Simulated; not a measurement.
# Sb: response to strain

Sb is deformed so: equal xx and yy strain of -1 %. What stress and forces result, by LAPW, PAW and all-electron datasets made for the crystal?

Method: DFT PBEsol, scalar-relativistic.

## Step 1: The starting structure

It takes space group Pm-3m (No. 221, cubic). Conventional cell: a = 3.160 Å, b = 3.160 Å, c = 3.160 Å, α = 90.00°, β = 90.00°, γ = 90.00°. Sb (site symmetry m-3m) has 6 Sb at 3.16 Å as nearest neighbours.

Coordinates:

```cif
data_structure
_symmetry_space_group_name_H-M 'Pm-3m'
_symmetry_Int_Tables_number 221
_cell_length_a 3.1600
_cell_length_b 3.1600
_cell_length_c 3.1600
_cell_angle_alpha 90.000
_cell_angle_beta 90.000
_cell_angle_gamma 90.000
_cell_volume 31.55
loop_
_atom_site_label
_atom_site_type_symbol
_atom_site_symmetry_multiplicity
_atom_site_Wyckoff_symbol
_atom_site_fract_x
_atom_site_fract_y
_atom_site_fract_z
_atom_site_occupancy
Sb1 Sb 1 a 0.00000 0.00000 0.00000 1
```

The file gives the conventional cell by its symmetry; the runs use the cell typed in the input.

## Step 2: After the deformation

Space group Pm-3m before, P4/mmm after.

## Step 3: LAPW, all electrons

Input file input.yaml:

```yaml
crystal:
  lattice:
    - [3.1284, 0.0, 0.0]
    - [0.0, 3.1284, 0.0]
    - [0.0, 0.0, 3.16]
  atoms:
    - { symbol: Sb, position: [0.0, 0.0, 0.0] }
kpoints:
  mp_grid: { grid: [12, 12, 12] }
  band_path:
    path:
      - [0.0, 0.0, 0.0]
      - [0.0, 0.5, 0.0]
      - [0.5, 0.5, 0.0]
      - [0.0, 0.0, 0.0]
      - [0.0, 0.0, 0.5]
      - [0.0, 0.5, 0.5]
      - [0.5, 0.5, 0.5]
      - [0.0, 0.0, 0.5]
      - [0.0, 0.5, 0.0]
    npoints: 5
scf:
  occupations: { method: fermi_dirac, width: 0.08 }
hamiltonian:
  xc: pbesol
  pseudopotentials: { kind: all_electron, lapw: { basis_error: 0.001 } }
output:
  forces: true
  stress: true
  eigenvalues: true
```

The run is started by

```bash
$ dft run input.yaml --threads 1 --pin off --max-ram 3072MiB --backend cpu --events-out ev --progress --plain --runs-dir out
```

The program printed, cut to the lines that bear on the results:

```text
LAPW: plane waves up to 7.051 Å⁻¹, error target 1.0e-3 eV per atom; small_component_spin mean_spin; Sb in spheres of 1.564 Å, 23 of its electrons in bands, Dirac shells []
[...]
Pseudopotentials: kind: all_electron
Pseudopotential: Sb, LAPW, valence charge 23, Koelling and Harmon's equation, gaussian nucleus
Functional definition: PBEsol
[...]
Crystal: 1 atoms, lattice volume = 30.927 Å³
Basis set: ecut = 189.42498566172813 eV, 179 PW (Γ), exchange–correlation at level 2
Bands: 16, of which v1, the nominal top of the filled ones, is band 12 counted from 1 (11 counted from 0)
Symmetry: 16 space group operations
Space group: P4/mmm (ITA 123), of the structure as read, at distance tolerance 3.1e-5 Å
k-points: 196 of 1728
[...]
SCF iter   1: F=—  HF=-176291.753707 eV  |F-HF|=—  |Δ(HF+E_count)|=         —  Δρ=8.35e-3  dr2=1.43e-2  ethr=6.21e-5  ⟨swp⟩=3.2  Hψ=22085  notcnv=0
[...]
SCF iter   7: F=-176291.749957 eV  HF=-176291.749957 eV  |F-HF|=2.91e-10  |Δ(HF+E_count)|=   9.97e-8  Δρ=4.58e-7  dr2=1.05e-10  ethr=2.19e-11  ⟨swp⟩=3.0  Hψ=9153  notcnv=0
[...]
NSCF: frozen V_eff on 41 k-points
SCF converged after 7 iterations
Free energy (F): -176291.749957 eV
[...]
E sigma→0 (E₀):  -176291.742306 eV
Entropy (-TS):   -0.015303 eV (-15.303 meV/atom)
Fermi energy:    11.917343 eV
[...]
--- Forces (eV/Å), atoms counted from 1 ---
  atom   1  Sb    -0.00000000     0.00000000     0.00000000
[...]
--- Stress (GPa, compression-positive) ---
       -3.631325       0.000000       0.000000
        0.000000      -3.631325       0.000000
        0.000000       0.000000      -4.122749
  P = ⅓ Tr σ = -3.7951 GPa (-37.951 kbar)
--- Band table (eV; the first three rows and the last of 196) ---
  k-point 0: bands = ["-132.1745", "-85.1978", "-85.1978", "-85.1960", "-17.2154", "-17.2044", "-17.0529", "-17.0528", "-17.0528", "-0.2788", "14.8380", "15.1078", "15.1078", "18.8531", "19.0126", "19.7930"]
[...]
```

Run time: 12 s. Hardware: 1 thread of Intel Xeon Platinum 8488C (Sapphire Rapids), shared host; peak memory 0.4 GiB.

This run gives: pressure -3.80 GPa; no gap.

## Step 4: PAW on the default files

Input file input.yaml:

```yaml
crystal:
  lattice:
    - [3.1284, 0.0, 0.0]
    - [0.0, 3.1284, 0.0]
    - [0.0, 0.0, 3.16]
  atoms:
    - { symbol: Sb, position: [0.0, 0.0, 0.0] }
kpoints:
  mp_grid: { grid: [12, 12, 12] }
scf:
  occupations: { method: fermi_dirac, width: 0.08 }
hamiltonian:
  xc: pbesol
  pseudopotentials: { kind: paw }
output:
  forces: true
  stress: true
  eigenvalues: true
  efg: { contact_densities: true }
```

The run is started by

```bash
$ dft run input.yaml --threads 1 --pin off --max-ram 3072MiB --backend cpu --events-out ev --progress --plain --runs-dir out
```

The program printed, cut to the lines that bear on the results:

```text
Sb: output.efg is read without spin–orbit coupling, which moves field gradients at and beside such atoms by some per cent and up to a factor of two; PAW files take it under magnetization.noncollinear and magnetization.spin_orbit
[...]
Pseudopotentials: kind: paw
Pseudopotential: Sb, paw, valence charge 15, recommended cutoff 420 eV (normal)
[... 1 set-up line as earlier in the session ...]
[...]
Crystal: 1 atoms, lattice volume = 30.927 Å³
Basis set: ecut = 420 eV, 619 PW (Γ), exchange–correlation on 48×48×48 points (8 copies of the dense FFT grid, shifted against one another)
Bands: 12, of which v1, the nominal top of the filled ones, is band 8 counted from 1 (7 counted from 0)
[... 2 set-up lines as earlier in the session ...]
k-points: 196 of 1728
[...]
SCF converged after 6 iterations
Free energy (F): -6408.022364 eV
[...]
E sigma→0 (E₀):  -6408.014712 eV
Entropy (-TS):   -0.015304 eV (-15.304 meV/atom)
Fermi energy:    9.340766 eV
[...]
--- Forces (eV/Å), atoms counted from 1 ---
  atom   1  Sb    -0.00000000     0.00000000     0.00000000
[...]
--- Stress (GPa, compression-positive) ---
       -3.643921       0.000000       0.000000
        0.000000      -3.643921       0.000000
        0.000000       0.000000      -4.136669
  P = ⅓ Tr σ = -3.8082 GPa (-38.082 kbar)
--- PAW observables at the nuclei: V_zz in 10²¹ V/m², potentials from the cell's mean, atoms counted from 1 ---
  atom   1  Sb V_zz =    -0.415395   η = 0.0000   by run symmetry: allowed
            electrostatic potential = -8409.056205 V   contact ρ = 1348197.990831 e/Å³
--- Band table (eV; the first three rows and the last of 196) ---
  k-point 0: bands = ["-19.7930", "-19.7817", "-19.6307", "-19.6304", "-19.6304", "-2.8558", "12.2632", "12.5330", "12.5330", "16.2713", "16.4304", "17.2060"]
[...]
```

Run time: 3.5 s. Hardware: 1 thread of Intel Xeon Platinum 8488C (Sapphire Rapids), shared host; peak memory 0.43 GiB.

Result: pressure -3.81 GPa; no gap; Vzz Sb -0.42 (η = 0.00) (10²¹ V/m²).

## Step 5: All-electron PAW on datasets made for the crystal

input.yaml: that of step 4 with these lines changed.

```diff
@@ -13,3 +13,3 @@
   xc: pbesol
-  pseudopotentials: { kind: paw }
+  pseudopotentials: { kind: all_electron, datasets: crystal }
 output:
```

The run is started by

```bash
$ dft run input.yaml --threads 1 --pin off --max-ram 3072MiB --backend cpu --events-out ev --progress --plain --runs-dir out
```

The program printed, cut to the lines that bear on the results:

```text
[...]
Sb: output.efg is read without spin–orbit coupling, which moves field gradients at and beside such atoms by some per cent and up to a factor of two; PAW files take it under magnetization.noncollinear and magnetization.spin_orbit
[...]
[... 1 set-up line as earlier in the session ...]
Pseudopotential: Sb, paw, valence charge 15, recommended cutoff 140 eV (normal), Koelling and Harmon's equation, gaussian nucleus
[... 1 set-up line as earlier in the session ...]
[...]
Crystal: 1 atoms, lattice volume = 30.927 Å³
Basis set: ecut = 140 eV, 123 PW (Γ), exchange–correlation on 30×30×30 points (8 copies of the dense FFT grid, shifted against one another)
Bands: 7, of which v1, the nominal top of the filled ones, is band 3 counted from 1 (2 counted from 0)
[... 2 set-up lines as earlier in the session ...]
k-points: 196 of 1728
[...]
Fermi energy:    11.917404 eV
[...]
  The terms above E_closure are by the made datasets' own strengths, without shells solved beside the bands.
--- Forces (eV/Å), atoms counted from 1 ---
  atom   1  Sb    -0.00000000     0.00000000     0.00000000
[...]
--- Stress (GPa, compression-positive) ---
       -3.633553       0.000000       0.000000
        0.000000      -3.633553       0.000000
        0.000000       0.000000      -4.124926
  P = ⅓ Tr σ = -3.7973 GPa (-37.973 kbar)
  It holds what live shells' own plane waves past their cutoff add
--- PAW observables at the nuclei: V_zz in 10²¹ V/m², potentials from the cell's mean, atoms counted from 1 ---
  atom   1  Sb V_zz =    -0.407055   η = 0.0000   by run symmetry: allowed
            electrostatic potential = -8407.110211 V   contact ρ = 1348070.040680 e/Å³
--- Band table (eV; the first three rows and the last of 196) ---
  k-point 0: bands = ["-0.2787", "14.8381", "15.1079", "15.1079", "18.8531"]
[...]
```

It took 6.2 s on 1 thread of Intel Xeon Platinum 8488C (Sapphire Rapids), shared host; peak memory 0.41 GiB.

Result: pressure -3.80 GPa; no gap; Vzz Sb -0.41 (η = 0.00) (10²¹ V/m²).

## Step 6: Stress and forces compared

Stress (GPa, compression positive):

```csv
method,xx,yy,zz,yz,xz,xy
LAPW,-3.63,-3.63,-4.12,0.00,0.00,0.00
PAW,-3.64,-3.64,-4.14,0.00,0.00,0.00
crystal datasets,-3.63,-3.63,-4.12,0.00,0.00,0.00
```

| method | pressure (GPa) | Vzz Sb (10²¹ V/m²) | SCF cycles, all passes |
| --- | --- | --- | --- |
| LAPW | -3.80 | – | 7 |
| PAW | -3.81 | -0.42 | 6 |
| crystal datasets | -3.80 | -0.41 | 6 |

## Step 7: Outcome

| quantity | value |
| --- | --- |
| pressure | LAPW -3.80, PAW -3.81, crystal datasets -3.80 GPa |
| largest shear or deviatoric stress (LAPW) | 0.33 GPa |

The largest part of the stress beyond the pressure is 0.33 GPa in size, in the zz component. No run of the undeformed cell stands beside it, so the pressure holds what the given cell had before the change. PAW: stress within 0.01 GPa of LAPW. Crystal datasets: stress within 0.01 GPa of LAPW. Spin-orbit coupling is left out, though the cell holds Sb; in elements this heavy it can shift bands and gaps by tenths of an eV.
